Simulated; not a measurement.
# TiO: convergence and cost, part 2 of 2

The task, for TiO: test the occupation rule and width.

DFT PBE, scalar-relativistic, plane waves, PAW.

### 12 Occupation rule and width: cold 0.3 eV

Input file input.yaml:

```yaml
crystal:
  lattice:
    - [4.669998468, -2.071, 0.0]
    - [4.669998468, 2.071, 0.0]
    - [-1.763559176, 0.0, 5.583089112]
  atoms:
    - { symbol: Ti, position: [0.0, 0.0, 0.5] }
    - { symbol: Ti, position: [0.336, 0.336, 0.164] }
    - { symbol: Ti, position: [0.664, 0.664, 0.836] }
    - { symbol: Ti, position: [0.34, 0.34, 0.6666] }
    - { symbol: Ti, position: [0.66, 0.66, 0.3334] }
    - { symbol: O, position: [0.181, 0.181, 0.324] }
    - { symbol: O, position: [0.819, 0.819, 0.676] }
    - { symbol: O, position: [0.165, 0.165, 0.819] }
    - { symbol: O, position: [0.835, 0.835, 0.181] }
    - { symbol: O, position: [0.5, 0.5, 0.0] }
basis:
  ecutwfc: 420
kpoints:
  mp_grid: { grid: [10, 10, 6] }
hamiltonian:
  xc: pbe
scf:
  occupations: { method: cold, width: 0.3 }
output:
  forces: true
  stress: true
  eigenvalues: true
```

Command:

```console
dft run input.yaml --threads 2 --pin off --max-ram 5120MiB --backend cpu --events-out ev --progress --plain --runs-dir out
```

Log (excerpt; [...] marks lines left out):

```text
Warning: RAYON_NUM_THREADS=2 ignored (pool sized by the plan → 2); use --threads N
[...]
Pseudopotentials: kind: paw
Pseudopotential: Ti, paw, valence charge 12, recommended cutoff 420 eV (normal), Ti.paw
Pseudopotential: O, paw, valence charge 6, recommended cutoff 420 eV (normal), O.paw
Functional definition: PBE
[...]
Crystal: 10 atoms, lattice volume = 107.994 Å³
Basis set: ecut = 420 eV, 2097 PW (Γ), exchange–correlation on 72×72×80 points (8 copies of the dense FFT grid, shifted against one another)
Bands: 55, of which v1, the nominal top of the filled ones, is band 45 counted from 1 (44 counted from 0)
Symmetry: 4 space group operations
Space group: C2/m (ITA 12), of the structure as read, at distance tolerance 4.8e-5 Å
k-points: 172 of 600
[...]
SCF iter   1: F=—  HF=-15347.843003 eV  |F-HF|=—  |Δ(HF+E_count)|=         —  Δρ=1.24e-2  dr2=2.97e-1  ethr=1.77e-3  ⟨swp⟩=4.3  Hψ=34443  notcnv=0
[...]
Fermi energy:    14.637386 eV
Step filling:    the computed levels leave a gap of 0.0004 eV = 0.0 smearing widths at the electron count; against every level under it full and every level over it empty, smearing changes F+E_penalty+E_count by +4.582 meV and its σ→0 estimate by +4.632 meV
[...]
--- Forces (eV/Å), atoms counted from 1 ---
  atom   1  Ti    -0.00000000     0.00000000     0.00000000
  atom   2  Ti     1.07411633    -0.00000000    -0.32064226
  atom   3  Ti    -1.07411633     0.00000000     0.32064226
  atom   4  Ti     0.85986042     0.00000000     0.41132567
  atom   5  Ti    -0.85986042    -0.00000000    -0.41132567
  atom   6  O     -1.80071381     0.00000000     0.95430303
  atom   7  O      1.80071381    -0.00000000    -0.95430303
  atom   8  O      0.11790929     0.00000000     0.71178610
[...]
--- Stress (GPa, compression-positive) ---
        2.168737      -0.000000      -1.663671
       -0.000000       4.800070      -0.000000
       -1.663670      -0.000000      -0.146809
  P = ⅓ Tr σ = 2.2740 GPa (22.740 kbar)
--- Band table (eV; the first three rows and the last of 172) ---
[...]
```

It took 69 s on 2 threads of Intel Xeon at 2.50GHz (Skylake/Cascade Lake), shared host; peak memory 0.92 GiB.

This run gives -1534.7818 eV/atom at zero smearing, pressure 2.27 GPa, largest force 2.038 eV/Å and no gap on the mesh.

### 13 Occupation rule and width set to cold 0.5 eV

input.yaml, as its differences from that of step 12:

```diff
@@ -23,3 +23,3 @@
 scf:
-  occupations: { method: cold, width: 0.3 }
+  occupations: { method: cold, width: 0.5 }
 output:
```

Command:

```console
dft run input.yaml --threads 2 --pin off --max-ram 5120MiB --backend cpu --events-out ev --progress --plain --runs-dir out
```

Log (excerpt; [...] marks lines left out):

```text
Warning: RAYON_NUM_THREADS=2 ignored (pool sized by the plan → 2); use --threads N
band count auto-derived: 56 (N_el = 90.0; filled up to band 45; 55 by the electrons, moments and atoms)
[...]
[... 4 set-up lines as earlier in the session ...]
[...]
Crystal: 10 atoms, lattice volume = 107.994 Å³
Basis set: ecut = 420 eV, 2097 PW (Γ), exchange–correlation on 72×72×80 points (8 copies of the dense FFT grid, shifted against one another)
Bands: 56, of which v1, the nominal top of the filled ones, is band 45 counted from 1 (44 counted from 0)
[... 2 set-up lines as earlier in the session ...]
k-points: 172 of 600
[...]
Fermi energy:    14.641971 eV
Step filling:    the computed levels leave a gap of 0.0037 eV = 0.0 smearing widths at the electron count; against every level under it full and every level over it empty, smearing changes F+E_penalty+E_count by +6.027 meV and its σ→0 estimate by +6.474 meV
[...]
--- Forces (eV/Å), atoms counted from 1 ---
  atom   1  Ti     0.00000000     0.00000000     0.00000000
  atom   2  Ti     1.05042155    -0.00000000    -0.38447618
  atom   3  Ti    -1.05042155     0.00000000     0.38447618
  atom   4  Ti     0.78160050     0.00000000     0.43066231
  atom   5  Ti    -0.78160050    -0.00000000    -0.43066231
  atom   6  O     -1.82718766     0.00000000     0.95604833
  atom   7  O      1.82718766    -0.00000000    -0.95604833
  atom   8  O      0.11067189     0.00000000     0.71298613
[...]
--- Stress (GPa, compression-positive) ---
        2.589008      -0.000000      -1.784857
       -0.000000       4.353381      -0.000000
       -1.784857      -0.000000      -0.186052
  P = ⅓ Tr σ = 2.2521 GPa (22.521 kbar)
--- Band table (eV; the first three rows and the last of 172) ---
[...]
```

It took 68 s on 2 threads of Intel Xeon at 2.50GHz (Skylake/Cascade Lake), shared host; peak memory 0.94 GiB.

Result: -1534.7817 eV/atom at zero smearing, pressure 2.25 GPa, largest force 2.062 eV/Å and no gap on the mesh.

### 14 Occupation rule and width set to tetrahedron

input.yaml, as its differences from that of step 13:

```diff
@@ -23,3 +23,3 @@
 scf:
-  occupations: { method: cold, width: 0.5 }
+  occupations: { method: tetrahedron }
 output:
```

Command:

```console
dft run input.yaml --threads 2 --pin off --max-ram 5120MiB --backend cpu --events-out ev --progress --plain --runs-dir out
```

Log (excerpt; [...] marks lines left out):

```text
Warning: output.forces, output.stress, relax.cell or npt_langevin: where a Kohn–Sham band that disperses or a degenerate level is filled in part under the method tetrahedron, the forces or the stress that this run publishes need not agree with its energy (scf.occupations.method in the [...]
Warning: RAYON_NUM_THREADS=2 ignored (pool sized by the plan → 2); use --threads N
[...]
[... 4 set-up lines as earlier in the session ...]
[...]
Crystal: 10 atoms, lattice volume = 107.994 Å³
Basis set: ecut = 420 eV, 2097 PW (Γ), exchange–correlation on 72×72×80 points (8 copies of the dense FFT grid, shifted against one another)
Bands: 55, of which v1, the nominal top of the filled ones, is band 45 counted from 1 (44 counted from 0)
[... 2 set-up lines as earlier in the session ...]
k-points: 172 of 600
[...]
SCF converged after 12 iterations
Stability not checked: this state was not tested for a lower state beside it, because cold or Methfessel-Paxton smearing, or corrected tetrahedra, fill the levels in a way that the test cannot read (fill_not_monotonic; see scf.lower_state_search)
Free energy (F): -15347.821676 eV
[...]
E sigma→0 (E₀):  -15347.821676 eV
Entropy (-TS):   -0.000033 eV (-0.003 meV/atom)
Fermi energy:    14.633818 eV
[...]
--- Forces (eV/Å), atoms counted from 1 ---
  atom   1  Ti     0.00000000     0.00000000     0.00000000
  atom   2  Ti     1.10542040    -0.00000000    -0.29519979
  atom   3  Ti    -1.10542040     0.00000000     0.29519979
  atom   4  Ti     0.91396248     0.00000000     0.39782715
  atom   5  Ti    -0.91396248    -0.00000000    -0.39782715
  atom   6  O     -1.79215782     0.00000000     0.93944234
  atom   7  O      1.79215782    -0.00000000    -0.93944234
  atom   8  O      0.13111790     0.00000000     0.74083821
[...]
--- Stress (GPa, compression-positive) ---
        2.021653      -0.000000      -1.508977
       -0.000000       4.496737       0.000000
       -1.508975       0.000000       0.284540
  P = ⅓ Tr σ = 2.2676 GPa (22.676 kbar)
--- Band table (eV; the first three rows and the last of 172) ---
[...]
```

It took 94 s on 2 threads of Intel Xeon at 2.50GHz (Skylake/Cascade Lake), shared host; peak memory 0.93 GiB.

Result: -1534.7822 eV/atom at zero smearing, pressure 2.27 GPa, largest force 2.023 eV/Å and no gap on the mesh. The log warns that forces and stress under tetrahedra may miss the energy's slope.

### 15 What the occupation rule and width changes

ΔE: energy per atom at zero smearing, less that of the base run (10×10×6 mesh through Γ, Gaussian smearing of 0.1 eV). Pressure is positive in compression.

```
      rule, width (eV)  ΔE (meV/atom)  ΔF, free energy (meV/atom)  pressure (GPa)  largest change of a force component (eV/Å)  SCF cycles  CPU time
          Gaussian 0.1           0.00                        0.00            2.29                                       0.000           7   2.7 min
         Gaussian 0.05          -0.05                        0.89            2.27                                       0.017           7   2.4 min
          Gaussian 0.2           0.06                       -3.75            2.35                                       0.036           7   1.9 min
      Fermi–Dirac 0.05           0.02                       -0.81            2.30                                       0.008           7     2 min
       Fermi–Dirac 0.1           0.04                       -7.00            2.41                                       0.055           7     2 min
Methfessel–Paxton 0.05          -0.06                        1.17            2.26                                       0.026           7   2.3 min
 Methfessel–Paxton 0.1          -0.02                        1.23            2.26                                       0.015           7   2.4 min
 Methfessel–Paxton 0.2           0.08                        1.31            2.27                                       0.005           7     2 min
             cold 0.02          -0.08                        1.15            2.27                                       0.030           7   2.4 min
              cold 0.1           0.03                        1.37            2.26                                       0.010           7     2 min
              cold 0.3           0.37                        1.59            2.27                                       0.034           7   2.2 min
              cold 0.5           0.49                        1.67            2.25                                       0.112           7   2.2 min
           tetrahedron           0.03                        1.25            2.27                                       0.020          12   3.1 min
```

CPU times come from a shared host, so they are rough.

### 16 Outcome

This closing draws on all 2 parts.

| quantity | value |
| --- | --- |
| largest energy shift, occupation rule and width | 0.49 meV/atom at cold 0.5 |

What this shows: The free energy moves by up to 7.00 meV/atom (Fermi–Dirac 0.1), the energy extrapolated to zero width by up to 0.49. For the widths that shift F most, the extrapolation takes out most of the shift. In a metal, forces and stress under tetrahedra need not match the slope of their energy. The listed cell is far from this method's equilibrium (2.3 GPa, forces up to 2.02 eV/Å), so its values are not those of the relaxed crystal. The final runs have no spin polarisation, so a magnetic state may lie lower.
